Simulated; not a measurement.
# Li2VO2: a test of stability by relaxation and further scans, part 3 of 3

The task, for Li2VO2: relax the cell and break the symmetry and see whether a relaxation comes back.

DFT PBE+U, scalar-relativistic, plane waves, PAW. Earlier steps stand in the parts before.

## Step 8: The disturbed cell, one point

input.yaml

```yaml
crystal:
  lattice:
    - [3.2011724142, -0.0157104901, 0.0188807582]
    - [-1.6141918906, 2.7701240837, -0.0088640187]
    - [0.0306337242, 0.0010798014, 5.2285000826]
  atoms:
    - { symbol: Li, position: [0.3280808696, 0.6660973627, 0.1347484762] }
    - { symbol: Li, position: [0.6726268175, 0.3380861896, 0.8627713833] }
    - { symbol: V, position: [-0.0058608111, -0.006599783, 0.5026260039], spin: 2.55 }
    - { symbol: O, position: [0.3379322133, 0.6697257311, 0.7412888371] }
    - { symbol: O, position: [0.6672209107, 0.3326904996, 0.2585652996] }
basis:
  ecutwfc: 420
kpoints:
  mp_grid: { grid: [12, 12, 4] }
hamiltonian:
  xc: pbe
  hubbard: { sites: [{ species: V, l: d, u_eff: 3.25 }] }
scf:
  occupations: { method: gaussian, width: 0.05 }
output:
  forces: true
  stress: true
  eigenvalues: true
  populations: true
  write_density: true
  write_potential: true
  elf: true
  volumetric_format: npy
magnetization:
  spin_polarized: true
```

Run with:

```bash
$ dft run input.yaml --threads 1 --pin off --max-ram 2560MiB --backend cpu --events-out ev --progress --plain --runs-dir out
```

What it wrote:

```text
Warning: RAYON_NUM_THREADS=1 ignored (pool sized by the plan → 1); use --threads N
Li: projections on atomic orbitals take those of the free atom 1s2 2s1, of charge +0.00 (hamiltonian.pseudopotentials.projection_atoms); the dataset's partial waves leave at most 8.9e-11 of an orbital's norm unspanned inside its sphere
V: projections on atomic orbitals take those of the free atom [Ne] 3s2 3p6 3d3 4s2, of charge +0.00 (hamiltonian.pseudopotentials.projection_atoms); the dataset's partial waves leave at most 5.8e-7 of an orbital's norm unspanned inside its sphere
O: projections on atomic orbitals take those of the free atom [He] 2s2 2p4, of charge +0.00 (hamiltonian.pseudopotentials.projection_atoms); the dataset's partial waves leave at most 1.9e-8 of an orbital's norm unspanned inside its sphere
[... 10 set-up lines as earlier in the session ...]
Crystal: 5 atoms, lattice volume = 46.230 Å³
Basis set: ecut = 420 eV, 915 PW (Γ), exchange–correlation on 48×48×72 points (8 copies of the dense FFT grid, shifted against one another)
Bands: 22, of which v1, the nominal top of the filled ones, is band 16 counted from 1 (15 counted from 0)
Symmetry: 1 space group operations
Space group: P1 (ITA 1), of the structure as read, at distance tolerance 3.6e-5 Å
Magnetic group: BNS 1.1 (UNI 1), of the structure as read, at distance tolerance 3.6e-5 Å
k-points: 292 of 576 (time reversal used)
[... 8 set-up lines as earlier in the session ...]
Starting moments: Σ|m| = 2.55 μB on 1 of 5 sites
[... 2 set-up lines as earlier in the session ...]
SCF iter   1: F=—  HF=-4459.374907 eV  |F-HF|=—  |Δ(HF+E_count)|=         —  Δρ=1.23e-1 (↑1.23e-1 ↓5.39e-2)  dr2=1.41e1  dr2_m=7.35e-1  M=3.000 μB ∫|m|=3.627 μB  β_m=1.00  ethr=3.10e-3  ⟨swp⟩=4.0  Hψ=47361  notcnv=0
preconditioner: auto → none  [insulator: Δε(μ)=0.647 eV  Ē_g=10.533 eV  σ=0.050 eV  W_gap=1.00  n_scr=12 (ndim 8)  ℏωp=23.8 eV  f_vac=0.000  D(μ)=0.00/eV (n_scr^D=0)  ε∞_Penn≈6.1]
SCF iter   2: F=—  HF=-4458.515604 eV  |F-HF|=—  |Δ(HF+E_count)|=   8.59e-1  Δρ=6.51e-2 (↑6.51e-2 ↓2.78e-2)  dr2=3.33e0  dr2_m=3.86e-1  M=3.000 μB ∫|m|=3.075 μB  β_m=0.30  ethr=3.10e-3  ⟨swp⟩=3.0  Hψ=32398  notcnv=0  defer=711
preconditioner: auto → Kerker (q_TF=auto, 2.552 Å⁻¹)  [metal: Δε(μ)=0.035 eV  Ē_g=12.762 eV  σ=0.050 eV  W_gap=0.35  n_scr=12 (ndim 8)  ℏωp=23.8 eV  f_vac=0.000  D(μ)=0.42/eV (n_scr^D=2)]
spin=Collinear: Kerker preconditioning applied to the charge; magnetization (m = ρ↑ − ρ↓) channel mixes plain (no charge-response kernel on spin).
SCF iter   3: F=—  HF=-4458.484418 eV  |F-HF|=—  |Δ(HF+E_count)|=   3.12e-2  Δρ=3.00e-2 (↑3.00e-2 ↓1.88e-2)  dr2=6.20e-1  dr2_m=9.09e-2  M=3.000 μB ∫|m|=3.113 μB  β_m=0.30  ethr=3.10e-3  ⟨swp⟩=3.4  Hψ=25897  notcnv=0  defer=693
SCF iter   4: F=—  HF=-4458.841676 eV  |F-HF|=—  |Δ(HF+E_count)|=   3.57e-1  Δρ=2.48e-2 (↑1.63e-2 ↓2.48e-2)  dr2=6.36e-1  dr2_m=1.81e-2  M=3.000 μB ∫|m|=3.145 μB  β_m=1.00  ethr=2.00e-3  ⟨swp⟩=2.4  Hψ=24461  notcnv=0  defer=672
SCF iter   5: F=—  HF=-4458.947573 eV  |F-HF|=—  |Δ(HF+E_count)|=   1.06e-1  Δρ=1.72e-2 (↑1.72e-2 ↓6.53e-3)  dr2=3.08e-1  dr2_m=2.02e-2  M=3.000 μB ∫|m|=3.062 μB  β_m=0.30  ethr=2.00e-3  ⟨swp⟩=2.9  Hψ=28007  notcnv=0  defer=696
SCF iter   6: F=—  HF=-4458.962997 eV  |F-HF|=—  |Δ(HF+E_count)|=   1.54e-2  Δρ=5.42e-3 (↑5.42e-3 ↓3.00e-3)  dr2=1.40e-2  dr2_m=4.23e-3  M=3.000 μB ∫|m|=3.064 μB  β_m=1.00  ethr=9.94e-4  ⟨swp⟩=2.3  Hψ=20171  notcnv=0  defer=696
SCF iter   7: F=—  HF=-4459.008743 eV  |F-HF|=—  |Δ(HF+E_count)|=   4.57e-2  Δρ=3.36e-3 (↑3.36e-3 ↓2.17e-3)  dr2=1.47e-2  dr2_m=4.66e-4  M=3.000 μB ∫|m|=3.062 μB  β_m=1.00  ethr=4.52e-5  ⟨swp⟩=2.2  Hψ=23758  notcnv=0  defer=696
SCF iter   8: F=—  HF=-4459.025750 eV  |F-HF|=—  |Δ(HF+E_count)|=   1.70e-2  Δρ=1.59e-3 (↑1.24e-3 ↓1.59e-3)  dr2=4.61e-3  dr2_m=6.18e-5  M=3.000 μB ∫|m|=3.053 μB  β_m=0.30  ethr=4.52e-5  ⟨swp⟩=2.0  Hψ=17725  notcnv=0  defer=696
SCF iter   9: F=—  HF=-4459.035007 eV  |F-HF|=—  |Δ(HF+E_count)|=   9.26e-3  Δρ=1.26e-3 (↑1.26e-3 ↓4.15e-4)  dr2=3.62e-4  dr2_m=2.69e-4  M=3.000 μB ∫|m|=3.046 μB  β_m=0.30  ethr=1.49e-5  ⟨swp⟩=2.1  Hψ=21744  notcnv=0  defer=696
SCF iter  10: F=—  HF=-4459.040294 eV  |F-HF|=—  |Δ(HF+E_count)|=   5.29e-3  Δρ=6.53e-4 (↑6.53e-4 ↓6.17e-4)  dr2=2.75e-5  dr2_m=1.60e-4  M=3.000 μB ∫|m|=3.044 μB  β_m=0.30  ethr=1.17e-6  ⟨swp⟩=2.0  Hψ=21146  notcnv=0  defer=696
SCF iter  11: F=—  HF=-4459.043103 eV  |F-HF|=—  |Δ(HF+E_count)|=   2.81e-3  Δρ=5.84e-4 (↑5.12e-4 ↓5.84e-4)  dr2=9.75e-6  dr2_m=1.24e-4  M=3.000 μB ∫|m|=3.041 μB  β_m=0.30  ethr=8.86e-8  ⟨swp⟩=2.0  Hψ=20680  notcnv=0  defer=696
Mixer restart at iter 11: flushing history
spin-set hold released at iteration 11 (site moments contracting): the magnetisation degrees of freedom join the quasi-Newton model from the next iteration; the mixer history was flushed
SCF iter  12: F=—  HF=-4459.044590 eV  |F-HF|=—  |Δ(HF+E_count)|=   1.49e-3  Δρ=5.46e-4 (↑5.46e-4 ↓4.47e-4)  dr2=1.22e-5  dr2_m=1.03e-4  M=3.000 μB ∫|m|=3.040 μB  β_m=0.65  ethr=3.15e-8  ⟨swp⟩=2.4  Hψ=20838  notcnv=0  defer=696
SCF iter  13: F=—  HF=-4459.046282 eV  |F-HF|=—  |Δ(HF+E_count)|=   1.69e-3  Δρ=2.71e-4 (↑1.24e-4 ↓2.71e-4)  dr2=1.87e-5  dr2_m=1.18e-5  M=3.000 μB ∫|m|=3.034 μB  β_m=0.66  ethr=3.15e-8  ⟨swp⟩=2.5  Hψ=21919  notcnv=0  defer=696
SCF iter  14: F=—  HF=-4459.046286 eV  |F-HF|=—  |Δ(HF+E_count)|=   3.28e-6  Δρ=1.28e-4 (↑1.28e-4 ↓7.53e-5)  dr2=4.92e-6  dr2_m=4.11e-6  M=3.000 μB ∫|m|=3.034 μB  β_m=0.83  ethr=3.15e-8  ⟨swp⟩=2.0  Hψ=19452  notcnv=0  defer=696
SCF iter  15: F=—  HF=-4459.046288 eV  |F-HF|=—  |Δ(HF+E_count)|=   1.95e-6  Δρ=4.85e-5 (↑4.60e-5 ↓4.85e-5)  dr2=9.12e-7  dr2_m=8.26e-7  M=3.000 μB ∫|m|=3.033 μB  β_m=0.87  ethr=1.59e-8  ⟨swp⟩=2.0  Hψ=14901  notcnv=0  defer=696
iter 16 did not close the SCF: its close was put off for a magnetic moment that had not settled (scf_convergence_deferred on its scf_iter line)
SCF iter  16: F=-4459.046288 eV  HF=-4459.046288 eV  |F-HF|=4.24e-8  |Δ(HF+E_count)|=   4.29e-7  Δρ=1.24e-5 (↑1.24e-5 ↓8.11e-6)  dr2=9.18e-8  dr2_m=3.19e-8  M=3.000 μB ∫|m|=3.033 μB  β_m=0.80  ethr=3.23e-10  ⟨swp⟩=9.8  Hψ=77238  notcnv=0
Error: SIGTERM received: cancelled by the caller after 16 completed SCF iterations
```

Wall time 3 min (1 thread of Intel Xeon at 2.50GHz (Skylake/Cascade Lake), shared host).

The run hit its time limit, so its numbers aren't used.

## Step 9: The disturbance

Atom 2 moved 0.15 Å. Displacements in the unstrained cell, with the mean shift removed:

```
atom  ux (Å)  uy (Å)  uz (Å)
 Li1   0.021   0.022  -0.001
 Li2  -0.082  -0.087   0.003
  V3   0.021   0.022  -0.001
  O4   0.021   0.022  -0.001
  O5   0.021   0.022  -0.001
```

## Step 10: Single point of the disturbed structure

input.yaml

```yaml
crystal:
  lattice:
    - [3.2044313744, 0.0, 0.0]
    - [-1.6022156872, 2.7751189749, 0.0]
    - [0.0, 0.0, 5.1991379618]
  atoms:
    - { symbol: Li, position: [0.3436893962, 0.6745210194, 0.1331995487] }
    - { symbol: Li, position: [0.6252424152, 0.3019159224, 0.8672096764] }
    - { symbol: V, position: [0.0103560629, 0.0078543527, 0.4998635917], spin: 2.55 }
    - { symbol: O, position: [0.3436893962, 0.6745210194, 0.7415577974] }
    - { symbol: O, position: [0.6770227295, 0.3411876861, 0.258169386] }
basis:
  ecutwfc: 420
kpoints:
  mp_grid: { grid: [12, 12, 4] }
hamiltonian:
  xc: pbe
  hubbard: { sites: [{ species: V, l: d, u_eff: 3.25 }] }
scf:
  occupations: { method: gaussian, width: 0.05 }
output:
  forces: true
  stress: true
  eigenvalues: true
  populations: true
magnetization:
  spin_polarized: true
```

Run with:

```bash
$ dft run input.yaml --threads 1 --pin off --max-ram 2560MiB --backend cpu --events-out ev --progress --plain --runs-dir out
```

What it wrote:

```text
Warning: RAYON_NUM_THREADS=1 ignored (pool sized by the plan → 1); use --threads N
Li: projections on atomic orbitals take those of the free atom 1s2 2s1, of charge +0.00 (hamiltonian.pseudopotentials.projection_atoms); the dataset's partial waves leave at most 8.9e-11 of an orbital's norm unspanned inside its sphere
V: projections on atomic orbitals take those of the free atom [Ne] 3s2 3p6 3d3 4s2, of charge +0.00 (hamiltonian.pseudopotentials.projection_atoms); the dataset's partial waves leave at most 5.8e-7 of an orbital's norm unspanned inside its sphere
O: projections on atomic orbitals take those of the free atom [He] 2s2 2p4, of charge +0.00 (hamiltonian.pseudopotentials.projection_atoms); the dataset's partial waves leave at most 1.9e-8 of an orbital's norm unspanned inside its sphere
[... 10 set-up lines as earlier in the session ...]
Crystal: 5 atoms, lattice volume = 46.234 Å³
Basis set: ecut = 420 eV, 917 PW (Γ), exchange–correlation on 48×48×72 points (8 copies of the dense FFT grid, shifted against one another)
Bands: 22, of which v1, the nominal top of the filled ones, is band 16 counted from 1 (15 counted from 0)
[... 2 set-up lines as earlier in the session ...]
Magnetic group: BNS 1.1 (UNI 1), of the structure as read, at distance tolerance 3.6e-5 Å
k-points: 292 of 576 (time reversal used)
[... 8 set-up lines as earlier in the session ...]
Starting moments: Σ|m| = 2.55 μB on 1 of 5 sites
[... 2 set-up lines as earlier in the session ...]
SCF iter   1: F=—  HF=-4459.307064 eV  |F-HF|=—  |Δ(HF+E_count)|=         —  Δρ=1.22e-1 (↑1.22e-1 ↓5.34e-2)  dr2=1.38e1  dr2_m=7.34e-1  M=3.000 μB ∫|m|=3.628 μB  β_m=1.00  ethr=3.10e-3  ⟨swp⟩=4.0  Hψ=47331  notcnv=0
preconditioner: auto → none  [insulator: Δε(μ)=0.664 eV  Ē_g=10.532 eV  σ=0.050 eV  W_gap=1.00  n_scr=10 (ndim 8)  ℏωp=23.8 eV  f_vac=0.000  D(μ)=0.00/eV (n_scr^D=0)  ε∞_Penn≈6.1]
SCF iter   2: F=—  HF=-4458.455358 eV  |F-HF|=—  |Δ(HF+E_count)|=   8.52e-1  Δρ=6.40e-2 (↑6.40e-2 ↓2.76e-2)  dr2=3.19e0  dr2_m=3.76e-1  M=3.000 μB ∫|m|=3.078 μB  β_m=0.30  ethr=3.10e-3  ⟨swp⟩=3.0  Hψ=32376  notcnv=0  defer=704
SCF iter   3: F=—  HF=-4458.380406 eV  |F-HF|=—  |Δ(HF+E_count)|=   7.50e-2  Δρ=2.67e-2 (↑2.67e-2 ↓1.70e-2)  dr2=3.03e-1  dr2_m=9.00e-2  M=3.000 μB ∫|m|=3.122 μB  β_m=0.30  ethr=3.10e-3  ⟨swp⟩=2.8  Hψ=23334  notcnv=0  defer=696
SCF iter   4: F=—  HF=-4458.686991 eV  |F-HF|=—  |Δ(HF+E_count)|=   3.07e-1  Δρ=1.47e-2 (↑1.19e-2 ↓1.47e-2)  dr2=9.96e-2  dr2_m=3.54e-2  M=3.000 μB ∫|m|=3.120 μB  β_m=1.00  ethr=9.78e-4  ⟨swp⟩=2.2  Hψ=22563  notcnv=0  defer=674
SCF iter   5: F=—  HF=-4458.862218 eV  |F-HF|=—  |Δ(HF+E_count)|=   1.75e-1  Δρ=6.69e-3 (↑6.69e-3 ↓1.92e-3)  dr2=2.61e-2  dr2_m=3.85e-3  M=3.000 μB ∫|m|=3.078 μB  β_m=0.30  ethr=3.21e-4  ⟨swp⟩=2.2  Hψ=23438  notcnv=0  defer=685
SCF iter   6: F=—  HF=-4458.931885 eV  |F-HF|=—  |Δ(HF+E_count)|=   6.97e-2  Δρ=2.65e-3 (↑9.11e-4 ↓2.65e-3)  dr2=2.30e-3  dr2_m=1.09e-3  M=3.000 μB ∫|m|=3.073 μB  β_m=1.00  ethr=8.43e-5  ⟨swp⟩=2.6  Hψ=25081  notcnv=0  defer=700
SCF iter   7: F=—  HF=-4458.969226 eV  |F-HF|=—  |Δ(HF+E_count)|=   3.73e-2  Δρ=1.27e-3 (↑1.27e-3 ↓2.96e-4)  dr2=8.13e-4  dr2_m=2.26e-4  M=3.000 μB ∫|m|=3.059 μB  β_m=0.30  ethr=7.41e-6  ⟨swp⟩=2.1  Hψ=21038  notcnv=0  defer=700
SCF iter   8: F=—  HF=-4458.988549 eV  |F-HF|=—  |Δ(HF+E_count)|=   1.93e-2  Δρ=1.13e-3 (↑2.31e-4 ↓1.13e-3)  dr2=6.51e-4  dr2_m=1.65e-4  M=3.000 μB ∫|m|=3.055 μB  β_m=0.30  ethr=2.62e-6  ⟨swp⟩=2.0  Hψ=19074  notcnv=0  defer=700
Mixer restart at iter 8: flushing history
spin-set hold released at iteration 8 (site moments contracting): the magnetisation degrees of freedom join the quasi-Newton model from the next iteration; the mixer history was flushed
SCF iter   9: F=—  HF=-4458.998442 eV  |F-HF|=—  |Δ(HF+E_count)|=   9.89e-3  Δρ=9.90e-4 (↑9.90e-4 ↓5.15e-4)  dr2=1.17e-4  dr2_m=2.35e-4  M=3.000 μB ∫|m|=3.049 μB  β_m=0.64  ethr=2.10e-6  ⟨swp⟩=2.2  Hψ=17974  notcnv=0  defer=700
SCF iter  10: F=—  HF=-4459.012166 eV  |F-HF|=—  |Δ(HF+E_count)|=   1.37e-2  Δρ=2.56e-3 (↑2.51e-3 ↓2.56e-3)  dr2=1.17e-2  dr2_m=1.38e-4  M=3.000 μB ∫|m|=3.040 μB  β_m=0.48  ethr=3.77e-7  ⟨swp⟩=3.0  Hψ=28055  notcnv=0  defer=700
SCF iter  11: F=—  HF=-4459.009602 eV  |F-HF|=—  |Δ(HF+E_count)|=   2.56e-3  Δρ=4.41e-4 (↑4.41e-4 ↓3.38e-4)  dr2=7.07e-6  dr2_m=6.25e-5  M=3.000 μB ∫|m|=3.036 μB  β_m=0.74  ethr=3.77e-7  ⟨swp⟩=2.4  Hψ=27583  notcnv=0  defer=700
SCF iter  12: F=—  HF=-4459.009657 eV  |F-HF|=—  |Δ(HF+E_count)|=   5.59e-5  Δρ=1.65e-4 (↑1.24e-4 ↓1.65e-4)  dr2=1.48e-5  dr2_m=6.73e-6  M=3.000 μB ∫|m|=3.034 μB  β_m=0.72  ethr=2.28e-8  ⟨swp⟩=2.0  Hψ=21534  notcnv=0  defer=700
SCF iter  13: F=—  HF=-4459.009659 eV  |F-HF|=—  |Δ(HF+E_count)|=   1.22e-6  Δρ=8.65e-5 (↑8.65e-5 ↓2.67e-5)  dr2=5.48e-6  dr2_m=4.84e-7  M=3.000 μB ∫|m|=3.034 μB  β_m=0.59  ethr=2.28e-8  ⟨swp⟩=2.0  Hψ=21203  notcnv=0  defer=700
SCF iter  14: F=—  HF=-4459.009657 eV  |F-HF|=—  |Δ(HF+E_count)|=   1.43e-6  Δρ=1.98e-5 (↑1.98e-5 ↓6.26e-6)  dr2=1.64e-7  dr2_m=6.24e-8  M=3.000 μB ∫|m|=3.034 μB  β_m=0.78  ethr=1.77e-8  ⟨swp⟩=2.0  Hψ=16529  notcnv=0  defer=700
SCF iter  15: F=—  HF=-4459.009657 eV  |F-HF|=—  |Δ(HF+E_count)|=   3.54e-8  Δρ=9.98e-6 (↑9.98e-6 ↓8.10e-6)  dr2=1.27e-7  dr2_m=3.80e-9  M=3.000 μB ∫|m|=3.034 μB  β_m=0.60  ethr=3.23e-10  ⟨swp⟩=8.7  Hψ=48475  notcnv=0
Error: SIGTERM received: cancelled by the caller after 15 completed SCF iterations
```

Run time: 2.6 min. Hardware: 1 thread of Intel Xeon at 2.50GHz (Skylake/Cascade Lake), shared host.

Time ran out before the run ended; nothing from it is used below.

## Step 11: The disturbance

All atoms moved at random, sigma 0.1 Å a component. Displacements in the unstrained cell, with the mean shift removed:

```
atom  ux (Å)  uy (Å)  uz (Å)
 Li1   0.051  -0.140  -0.013
 Li2  -0.029  -0.054   0.087
  V3  -0.140   0.145   0.046
  O4  -0.043  -0.013  -0.033
  O5   0.161   0.061  -0.087
```

## Step 12: The disturbed cell, one point

input.yaml

```yaml
crystal:
  lattice:
    - [3.2044313744, 0.0, 0.0]
    - [-1.6022156872, 2.7751189749, 0.0]
    - [0.0, 0.0, 5.1991379618]
  atoms:
    - { symbol: Li, position: [0.3240626018, 0.6163314151, 0.130760478] }
    - { symbol: Li, position: [0.6479934611, 0.3139733526, 0.8833333729] }
    - { symbol: V, position: [-0.0174401097, 0.0524080743, 0.5089089593], spin: 2.55 }
    - { symbol: O, position: [0.3175919939, 0.661928742, 0.7353973722] }
    - { symbol: O, position: [0.7277920529, 0.355358416, 0.2415998177] }
basis:
  ecutwfc: 420
kpoints:
  mp_grid: { grid: [12, 12, 4] }
hamiltonian:
  xc: pbe
  hubbard: { sites: [{ species: V, l: d, u_eff: 3.25 }] }
scf:
  occupations: { method: gaussian, width: 0.05 }
output:
  forces: true
  stress: true
  eigenvalues: true
  populations: true
magnetization:
  spin_polarized: true
```

Run with:

```bash
$ dft run input.yaml --threads 1 --pin off --max-ram 2560MiB --backend cpu --events-out ev --progress --plain --runs-dir out
```

What it wrote:

```text
Warning: RAYON_NUM_THREADS=1 ignored (pool sized by the plan → 1); use --threads N
Li: projections on atomic orbitals take those of the free atom 1s2 2s1, of charge +0.00 (hamiltonian.pseudopotentials.projection_atoms); the dataset's partial waves leave at most 8.9e-11 of an orbital's norm unspanned inside its sphere
V: projections on atomic orbitals take those of the free atom [Ne] 3s2 3p6 3d3 4s2, of charge +0.00 (hamiltonian.pseudopotentials.projection_atoms); the dataset's partial waves leave at most 5.8e-7 of an orbital's norm unspanned inside its sphere
O: projections on atomic orbitals take those of the free atom [He] 2s2 2p4, of charge +0.00 (hamiltonian.pseudopotentials.projection_atoms); the dataset's partial waves leave at most 1.9e-8 of an orbital's norm unspanned inside its sphere
[... 10 set-up lines as earlier in the session ...]
Crystal: 5 atoms, lattice volume = 46.234 Å³
Basis set: ecut = 420 eV, 917 PW (Γ), exchange–correlation on 48×48×72 points (8 copies of the dense FFT grid, shifted against one another)
Bands: 22, of which v1, the nominal top of the filled ones, is band 16 counted from 1 (15 counted from 0)
[... 2 set-up lines as earlier in the session ...]
Magnetic group: BNS 1.1 (UNI 1), of the structure as read, at distance tolerance 3.6e-5 Å
k-points: 292 of 576 (time reversal used)
[... 7 set-up lines as earlier in the session ...]
Initial density: superposition of atomic densities (chi_scale 0.1, normalization cell, long waves kept (reshape's long-wave potential 0.09 eV rms))
Starting moments: Σ|m| = 2.55 μB on 1 of 5 sites
[... 2 set-up lines as earlier in the session ...]
SCF iter   1: F=—  HF=-4458.927046 eV  |F-HF|=—  |Δ(HF+E_count)|=         —  Δρ=1.19e-1 (↑1.19e-1 ↓5.31e-2)  dr2=1.30e1  dr2_m=6.82e-1  M=3.000 μB ∫|m|=3.569 μB  β_m=1.00  ethr=3.10e-3  ⟨swp⟩=4.0  Hψ=47893  notcnv=0
preconditioner: auto → none  [insulator: Δε(μ)=0.593 eV  Ē_g=10.572 eV  σ=0.050 eV  W_gap=1.00  n_scr=10 (ndim 8)  ℏωp=23.8 eV  f_vac=0.000  D(μ)=0.00/eV (n_scr^D=0)  ε∞_Penn≈6.1]
SCF iter   2: F=—  HF=-4458.034629 eV  |F-HF|=—  |Δ(HF+E_count)|=   8.92e-1  Δρ=6.12e-2 (↑6.12e-2 ↓2.76e-2)  dr2=3.08e0  dr2_m=3.40e-1  M=3.000 μB ∫|m|=3.090 μB  β_m=0.30  ethr=3.10e-3  ⟨swp⟩=3.0  Hψ=32611  notcnv=0  defer=643
SCF iter   3: F=—  HF=-4457.959738 eV  |F-HF|=—  |Δ(HF+E_count)|=   7.49e-2  Δρ=2.60e-2 (↑2.60e-2 ↓1.72e-2)  dr2=3.06e-1  dr2_m=8.25e-2  M=3.000 μB ∫|m|=3.134 μB  β_m=0.30  ethr=3.10e-3  ⟨swp⟩=2.8  Hψ=23655  notcnv=0  defer=639
SCF iter   4: F=—  HF=-4458.257982 eV  |F-HF|=—  |Δ(HF+E_count)|=   2.98e-1  Δρ=1.44e-2 (↑1.24e-2 ↓1.44e-2)  dr2=9.48e-2  dr2_m=3.69e-2  M=3.000 μB ∫|m|=3.127 μB  β_m=1.00  ethr=9.87e-4  ⟨swp⟩=2.1  Hψ=23404  notcnv=0  defer=688
SCF iter   5: F=—  HF=-4458.439251 eV  |F-HF|=—  |Δ(HF+E_count)|=   1.81e-1  Δρ=7.32e-3 (↑7.32e-3 ↓2.30e-3)  dr2=3.52e-2  dr2_m=4.02e-3  M=3.000 μB ∫|m|=3.085 μB  β_m=0.30  ethr=3.06e-4  ⟨swp⟩=2.3  Hψ=22152  notcnv=0  defer=696
SCF iter   6: F=—  HF=-4458.510755 eV  |F-HF|=—  |Δ(HF+E_count)|=   7.15e-2  Δρ=2.90e-3 (↑1.06e-3 ↓2.90e-3)  dr2=3.76e-3  dr2_m=1.14e-3  M=3.000 μB ∫|m|=3.081 μB  β_m=1.00  ethr=1.14e-4  ⟨swp⟩=2.4  Hψ=23779  notcnv=0  defer=696
SCF iter   7: F=—  HF=-4458.549689 eV  |F-HF|=—  |Δ(HF+E_count)|=   3.89e-2  Δρ=1.47e-3 (↑1.47e-3 ↓3.16e-4)  dr2=1.08e-3  dr2_m=2.64e-4  M=3.000 μB ∫|m|=3.065 μB  β_m=0.30  ethr=1.21e-5  ⟨swp⟩=2.1  Hψ=20738  notcnv=0  defer=696
SCF iter   8: F=—  HF=-4458.570241 eV  |F-HF|=—  |Δ(HF+E_count)|=   2.06e-2  Δρ=8.08e-4 (↑8.08e-4 ↓7.26e-4)  dr2=1.76e-5  dr2_m=2.40e-4  M=3.000 μB ∫|m|=3.060 μB  β_m=0.30  ethr=3.47e-6  ⟨swp⟩=2.0  Hψ=16584  notcnv=0  defer=696
Mixer restart at iter 8: flushing history
spin-set hold released at iteration 8 (site moments contracting): the magnetisation degrees of freedom join the quasi-Newton model from the next iteration; the mixer history was flushed
SCF iter   9: F=—  HF=-4458.581133 eV  |F-HF|=—  |Δ(HF+E_count)|=   1.09e-2  Δρ=9.50e-4 (↑9.50e-4 ↓6.14e-4)  dr2=6.18e-5  dr2_m=2.53e-4  M=3.000 μB ∫|m|=3.055 μB  β_m=0.65  ethr=5.66e-8  ⟨swp⟩=2.0  Hψ=21548  notcnv=0  defer=696
SCF iter  10: F=—  HF=-4458.593688 eV  |F-HF|=—  |Δ(HF+E_count)|=   1.26e-2  Δρ=1.09e-3 (↑6.27e-4 ↓1.09e-3)  dr2=1.22e-3  dr2_m=6.11e-5  M=3.000 μB ∫|m|=3.041 μB  β_m=0.52  ethr=5.66e-8  ⟨swp⟩=3.1  Hψ=26830  notcnv=0  defer=696
SCF iter  11: F=—  HF=-4458.593423 eV  |F-HF|=—  |Δ(HF+E_count)|=   2.65e-4  Δρ=5.40e-4 (↑5.40e-4 ↓2.49e-4)  dr2=4.13e-5  dr2_m=6.46e-5  M=3.000 μB ∫|m|=3.040 μB  β_m=0.71  ethr=5.66e-8  ⟨swp⟩=2.4  Hψ=24723  notcnv=0  defer=696
SCF iter  12: F=—  HF=-4458.593474 eV  |F-HF|=—  |Δ(HF+E_count)|=   5.09e-5  Δρ=1.54e-4 (↑1.54e-4 ↓1.06e-4)  dr2=2.66e-6  dr2_m=6.83e-6  M=3.000 μB ∫|m|=3.039 μB  β_m=0.85  ethr=5.66e-8  ⟨swp⟩=2.0  Hψ=21183  notcnv=0  defer=696
Error: SIGTERM received: cancelled by the caller after 12 completed SCF iterations
```

Run time: 2.2 min. Hardware: 1 thread of Intel Xeon at 2.50GHz (Skylake/Cascade Lake), shared host.

It was stopped at the time limit.

## Step 13: Outcome

What follows sums up all 3 parts. Changes of volume or cell count from the first structure of part 1.

| quantity | value |
| --- | --- |
| relaxed cell | a = 3.204 Å, b = 3.204 Å, c = 5.199 Å, α = 90.00°, β = 90.00°, γ = 120.00° |
| space group (0.01 Å) | P-3m1 (No. 164) |
| volume | 9.25 Å³/atom |
| total moment | 3.00 μB/cell |
| cell sheared at random, sigma 0.01, atoms nudged by 0.01 A | timeout |
| atom 2 moved 0.15 A | timeout |
| all atoms moved at random, sigma 0.1 A a component | timeout |
| step 5, run with pseudopotentials.kind nc, spin_orbit true (against step 4) | refused |

**Reading.** The relaxed volume is 1.5 % smaller than at the start. Test of stability by relaxation, step 7: this part did not finish, so it gives no result. Symmetry broken, then relaxed, step 9: this part did not finish, so it gives no result. Symmetry broken, then relaxed, step 11: this part did not finish, so it gives no result. Other magnetic orders or occupations could lie lower; they were not searched in full.
